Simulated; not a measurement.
# Ti: a line through an energy map

How does the energy of Ti (P6/mmm, No. 191; 3 atoms in the cell) vary with equal normal strain along x, y and z, at amplitude of mode 6 (171 cm⁻¹) = −0.131 Å?

Program: an electronic-structure code. Level of theory: DFT LDA, scalar-relativistic, plane waves, PAW. These are calculated values, not measurements.

1 further run of the same task is left out (for a known fault of the program).

## (1) The starting structure

The structure is hexagonal, space group P6/mmm (No. 191). Conventional cell: a = 4.451 Å, b = 4.451 Å, c = 2.770 Å, α = 90.00°, β = 90.00°, γ = 120.00°. Ti (site symmetry 6/mmm) is surrounded by 14 Ti at 2.77 to 2.92 Å. Ti (site symmetry -6m2) has 11 Ti at 2.57 to 2.92 Å as nearest neighbours.

As a file:

```cif
data_structure
_symmetry_space_group_name_H-M 'P 1'
_symmetry_Int_Tables_number 1
_cell_length_a 4.4511
_cell_length_b 4.4511
_cell_length_c 2.7704
_cell_angle_alpha 90.000
_cell_angle_beta 90.000
_cell_angle_gamma 120.000
_cell_volume 47.53
loop_
_atom_site_label
_atom_site_type_symbol
_atom_site_fract_x
_atom_site_fract_y
_atom_site_fract_z
_atom_site_occupancy
Ti1 Ti 0.00000 0.00000 0.00000 1
Ti2 Ti 0.33333 0.66667 0.50000 1
Ti3 Ti 0.66667 0.33333 0.50000 1
```

It goes back to an entry of the Materials Project, which need not be the stable form.

It is the result of an earlier relaxation at this level (volume 15.84 Å³/atom; gap on the mesh: none (metal)).

## (2) Plan of the line

The energy is mapped over a normal mode and a strain (zone-centre modes of the cell shown) (x along [1 0 0], y along [1 2 0], z along [0 0 1] of the conventional cell).

- amplitude of mode 6 (171 cm⁻¹), largest displacement in the unstrained cell: 7 values from −0.197 to 0.197 Å
- equal normal strain along x, y and z: 7 values from −2.50 to 2.50 %

Nothing else is relaxed (the pattern is fixed in fractional coordinates). Energies count from the relaxed high-symmetry cell. Points are written as (first, second).

The modes come from a phonon run on the reference cell, made beforehand.

The patterns, per unit of each coordinate (Å):

```
atom     x1      y1     z1
 Ti1  0.000   1.000  0.000
 Ti2  0.000  -0.500  0.000
 Ti3  0.000  -0.500  0.000
```

## (3) The run at (−0.131 Å, −2.50 %)

Contents of input.yaml:

```yaml
crystal:
  lattice:
    - [4.3397817234, 0.0, 0.0]
    - [-2.1698908617, 3.7583612193, 0.0]
    - [0.0, 0.0, 2.7011782941]
  atoms:
    - { symbol: Ti, position: [-0.0170310266, -0.0340620533, 0.0] }
    - { symbol: Ti, position: [0.3418488466, 0.6836976933, 0.5] }
    - { symbol: Ti, position: [0.67518218, 0.35036436, 0.5] }
basis:
  ecutwfc: 520.0
kpoints:
  mp_grid: { grid: [12, 12, 14] }
hamiltonian:
  xc: lda
  pseudopotentials: { kind: paw, paw: { folder: soft_1 } }
scf:
  occupations: { method: gaussian, width: 0.15 }
output:
  forces: true
  stress: true
  eigenvalues: true
```

On the command line:

```bash
dft run input.yaml --threads 2 --pin off --max-ram 4096MiB --backend cpu --events-out ev --progress --plain --runs-dir out
```

Log, shortened:

```text
Warning: <dir> the record states the generating functional pbe (its physics header spells it `PBE`), which answers neither for hamiltonian.xc's functional nor for the lda family's — results may be inconsistent (PPs are generated against a specific XC)
Warning: RAYON_NUM_THREADS=2 ignored (pool sized by the plan → 2); use --threads N
[...]
Pseudopotentials: kind: paw
Pseudopotential: Ti, paw, valence charge 12, recommended cutoff 420 eV (normal), <dir>
Functional definition: SPW92
[...]
Crystal: 3 atoms, lattice volume = 44.057 Å³
Basis set: ecut = 520 eV, 1163 PW (Γ)
Bands: 22, of which v1, the nominal top of the filled ones, is band 18 counted from 1 (17 counted from 0)
Symmetry: 4 space group operations
Space group: Amm2 (ITA 38), of the structure as read, at distance tolerance 3.5e-5 Å
k-points: 344 of 2016 (time reversal used)
[...]
SCF iter   1: F=—  HF=-7351.463449 eV  |F-HF|=—  |Δ(HF+E_count)|=         —  Δρ=6.41e-2  dr2=2.03e0  ethr=3.10e-3  ⟨swp⟩=3.1  Hψ=26528  notcnv=0
[...]
SCF iter   8: F=-7350.797395 eV  HF=-7350.797395 eV  |F-HF|=1.17e-8  |Δ(HF+E_count)|=   7.28e-7  Δρ=9.30e-6  dr2=2.78e-8  ethr=2.78e-10  ⟨swp⟩=3.1  Hψ=28782  notcnv=0
[...]
SCF converged after 8 iterations
Free energy (F): -7350.797395 eV
[...]
E sigma→0 (E₀):  -7350.782757 eV
Entropy (-TS):   -0.029276 eV (-9.759 meV/atom)
Fermi energy:    15.642898 eV
[...]
--- Forces (eV/Å), atoms counted from 1 ---
  atom   1  Ti     0.00000000     1.19020080     0.00000000
  atom   2  Ti     0.00000000    -0.40755039    -0.00000000
  atom   3  Ti     0.00000000    -0.78266723    -0.00000000
[...]
--- Stress (GPa, compression-positive) ---
       12.299436      -0.000000       0.000000
       -0.000000      13.285749       0.000000
        0.000000       0.000000      11.658787
  P = ⅓ Tr σ = 12.4147 GPa (124.147 kbar)
--- Band table (eV; the first three rows and the last of 344) ---
  k-point 0: bands = ["-40.3349", "-40.0518", "-39.8094", "-17.1835", "-17.1735", "-16.9192", "-16.9145", "-16.5033", "-16.1951", "-16.1104", "-16.0712", "-16.0645", "9.4200", "13.1641", "14.8158", "14.8309", "15.1500", "15.1531", "15.7339", "16.5528", "17.1039", "17.2209"]
[...]
```

It took 43 s on 2 threads of Arm Neoverse N1, shared host; peak memory 0.66 GiB.

On the map this point reads 219 meV.

## (4) The run at (−0.131 Å, −1.67 %)

Edit input.yaml of step 3 so:

```diff
@@ -2,5 +2,5 @@
   lattice:
-    - [4.3397817234, 0.0, 0.0]
-    - [-2.1698908617, 3.7583612193, 0.0]
-    - [0.0, 0.0, 2.7011782941]
+    - [4.3767255062, 0.0, 0.0]
+    - [-2.1883627531, 3.7903554738, 0.0]
+    - [0.0, 0.0, 2.7241729401]
   atoms:
```

On the command line:

```bash
dft run input.yaml --threads 2 --pin off --max-ram 4096MiB --backend cpu --events-out ev --progress --plain --runs-dir out
```

Log, shortened:

```text
Warning: <dir> the record states the generating functional pbe (its physics header spells it `PBE`), which answers neither for hamiltonian.xc's functional nor for the lda family's — results may be inconsistent (PPs are generated against a specific XC)
Warning: RAYON_NUM_THREADS=2 ignored (pool sized by the plan → 2); use --threads N
[...]
[... 3 set-up lines as earlier in the session ...]
[...]
Crystal: 3 atoms, lattice volume = 45.192 Å³
Basis set: ecut = 520 eV, 1193 PW (Γ)
Bands: 22, of which v1, the nominal top of the filled ones, is band 18 counted from 1 (17 counted from 0)
[... 1 set-up line as earlier in the session ...]
Space group: Amm2 (ITA 38), of the structure as read, at distance tolerance 3.6e-5 Å
k-points: 344 of 2016 (time reversal used)
[...]
SCF iter   1: F=—  HF=-7351.554757 eV  |F-HF|=—  |Δ(HF+E_count)|=         —  Δρ=6.40e-2  dr2=2.09e0  ethr=3.10e-3  ⟨swp⟩=3.1  Hψ=26396  notcnv=0
[...]
SCF iter   8: F=-7350.870615 eV  HF=-7350.870615 eV  |F-HF|=1.30e-8  |Δ(HF+E_count)|=   8.32e-7  Δρ=8.81e-6  dr2=2.66e-8  ethr=2.78e-10  ⟨swp⟩=3.1  Hψ=29289  notcnv=0
[...]
SCF converged after 8 iterations
Free energy (F): -7350.870615 eV
[...]
E sigma→0 (E₀):  -7350.855831 eV
Entropy (-TS):   -0.029569 eV (-9.856 meV/atom)
Fermi energy:    15.192853 eV
[...]
--- Forces (eV/Å), atoms counted from 1 ---
  atom   1  Ti     0.00000000     1.08788905     0.00000000
  atom   2  Ti     0.00000000    -0.36859253    -0.00000000
  atom   3  Ti     0.00000000    -0.71931922    -0.00000000
[...]
--- Stress (GPa, compression-positive) ---
        8.264696      -0.000000       0.000000
       -0.000000       9.293569       0.000000
        0.000000       0.000000       7.443397
  P = ⅓ Tr σ = 8.3339 GPa (83.339 kbar)
--- Band table (eV; the first three rows and the last of 344) ---
  k-point 0: bands = ["-40.8198", "-40.5529", "-40.3223", "-17.6408", "-17.6310", "-17.3983", "-17.3945", "-17.0119", "-16.7240", "-16.6415", "-16.6017", "-16.5953", "8.9998", "12.8001", "14.3743", "14.3900", "14.6925", "14.6946", "15.2723", "16.0852", "16.6231", "16.7363"]
[...]
```

Wall time 44 s (2 threads of Arm Neoverse N1, shared host); peak memory 0.67 GiB.

On the map this point reads 146 meV.

## (5) Point (−0.131 Å, −0.83 %)

Edit input.yaml of step 4 so:

```diff
@@ -2,5 +2,5 @@
   lattice:
-    - [4.3767255062, 0.0, 0.0]
-    - [-2.1883627531, 3.7903554738, 0.0]
-    - [0.0, 0.0, 2.7241729401]
+    - [4.4141143949, 0.0, 0.0]
+    - [-2.2070571975, 3.8227352012, 0.0]
+    - [0.0, 0.0, 2.74744463]
   atoms:
@@ -22 +22,5 @@
   eigenvalues: true
+  write_density: true
+  write_potential: true
+  elf: true
+  volumetric_format: npy
```

On the command line:

```bash
dft run input.yaml --threads 2 --pin off --max-ram 4096MiB --backend cpu --events-out ev --progress --plain --runs-dir out
```

Log:

```text
[... 30 lines left out ...]
SCF 1 converged in 8 iterations: F = -7350.917380 eV  dr2 = 2.69e-8
SCF converged after 8 iterations
Free energy (F): -7350.917380 eV
Harris-Foulkes:  -7350.917380 eV  (|F-HF|=1.52e-8)
Internal energy: -7350.887478 eV  (E = F + TS)
E sigma→0 (E₀):  -7350.902429 eV
Entropy (-TS):   -0.029901 eV (-9.967 meV/atom)
Fermi energy:    14.751074 eV
--- Per-component energies (eV) ---
  E_band       = -407.701552
  E_kinetic    = 852.837051
  E_local      = -2467.965488  (includes V_loc(G=0)·N_el)
  E_nonlocal   = 196.718322
  E_hartree    = 988.996962
  E_xc         = -348.123984
  E_vxc        = -438.715777  (∫ρ·V_xc dr)
  E_paw        = -2983.872703  (= ΣΔE_a)
  E_vpaw       = -528.563497  (= ΣTr[D̂ρ^β])
  E_aug_tail   = -0.000078  (compensation charges beyond the density's cutoff)
  E_ewald      = -3590.455412
  E_core_change = 0.977852  (= ΣΔE_core)
  E_smearing   = -0.029901  (= −TS)
  E_closure    = -0.000000  (closes the sum)
  Σ components = -7350.917380   (vs F -7350.917380, Δ=0.00e0)
--- Forces (eV/Å), atoms counted from 1 ---
  atom   1  Ti    -0.00000000     0.98757256     0.00000000
  atom   2  Ti     0.00000000    -0.33056083     0.00000000
  atom   3  Ti     0.00000000    -0.65704209     0.00000000
  max |Σ_I F_I| component: 3.04e-5 eV/Å
--- Stress (GPa, compression-positive) ---
        4.535096      -0.000000       0.000000
       -0.000000       5.597570       0.000000
        0.000000       0.000000       3.558045
  P = ⅓ Tr σ = 4.5636 GPa (45.636 kbar)
--- Band table (eV; the first three rows and the last of 344) ---
  k-point 0: bands = ["-41.2997", "-41.0455", "-40.8272", "-18.0938", "-18.0842", "-17.8706", "-17.8677", "-17.5125", "-17.2434", "-17.1633", "-17.1228", "-17.1165", "8.5922", "12.4415", "13.9419", "13.9580", "14.2448", "14.2462", "14.8193", "15.6253", "16.1502", "16.2597"]
  k-point 1: bands = ["-41.2934", "-41.0436", "-40.8233", "-18.0856", "-18.0759", "-17.8672", "-17.8638", "-17.5421", "-17.2788", "-17.1922", "-17.1245", "-17.1170", "8.7193", "12.5487", "13.8505", "13.8841", "14.1679", "14.1853", "14.9508", "15.7134", "16.0887", "16.1651"]
  k-point 2: bands = ["-41.2757", "-41.0383", "-40.8125", "-18.0622", "-18.0522", "-17.8585", "-17.8530", "-17.6230", "-17.3770", "-17.2728", "-17.1295", "-17.1198", "9.0887", "12.8383", "13.6002", "13.6495", "13.9560", "13.9963", "15.3895", "15.9767", "16.0554", "16.0695"]
  k-point 343: bands = ["-41.1587", "-40.9301", "-40.8400", "-18.2640", "-18.0944", "-17.9746", "-17.8009", "-17.6502", "-17.6357", "-17.6013", "-17.3677", "-17.0748", "11.8937", "12.5558", "13.1644", "13.5765", "13.6221", "13.8788", "15.1149", "15.5845", "15.6528", "16.4021"]
```

Run time: 61 s. Hardware: 2 threads of Arm Neoverse N1, shared host; peak memory 0.67 GiB.

The maps below are laid out on this run's own conventional cell (a, b, c = 2.747, 4.414, 7.645 Å).

Density in a lattice plane of the grid's cell (edges 4.41 and 7.65 Å, at 0.500 of the third edge), which holds Ti.

Ten even steps from '0' (0.19 e/Å³) to '9' (12.17 e/Å³):
```
00000000000000
00000035300000
00000279720000
00000157510000
31000001000001
96200000000026
96100000000026
31000000000001
00000000000000
00000000000000
00000000000000
53000000000003
97200000000027
75100000000015
10000013100000
00000269620000
00000269610000
00000013100000
00000000000000
00000000000000
```
Columns run along the first of these edges and rows up along the second, over one cell in 14 and 20 even steps from the bottom left corner. Atoms in the plane (fractional): Ti at (0.00, 0.34), Ti at (0.50, 0.84), Ti at (1.00, 0.68), Ti at (0.50, 0.18).

ELF in the same plane.

Ten even steps from '0' (0.10) to '9' (0.75):
```
23673124213763
67851599951587
56732897982376
11111799971111
88300157510037
89811111111189
89822666662289
98415766675138
10147632367410
00377520257730
42137632367312
99515876785159
79823765673289
99711111111179
75100378830015
11111898981111
66622898982266
66751389841576
23674101014763
02577300037752
```
Columns run along the first of these edges and rows up along the second, over one cell in 14 and 20 even steps from the bottom left corner. Atoms in the plane (fractional): Ti at (0.00, 0.34), Ti at (0.50, 0.84), Ti at (1.00, 0.68), Ti at (0.50, 0.18).

Both are smooth fields of the valence electrons: close to the nuclei they are not physical.

Maxima of ELF outside the ion cores: 0.78 between the atoms, 1.9 Å from Ti.

That is 99 meV from the zero.

(Part 1 of 2 ends here.)
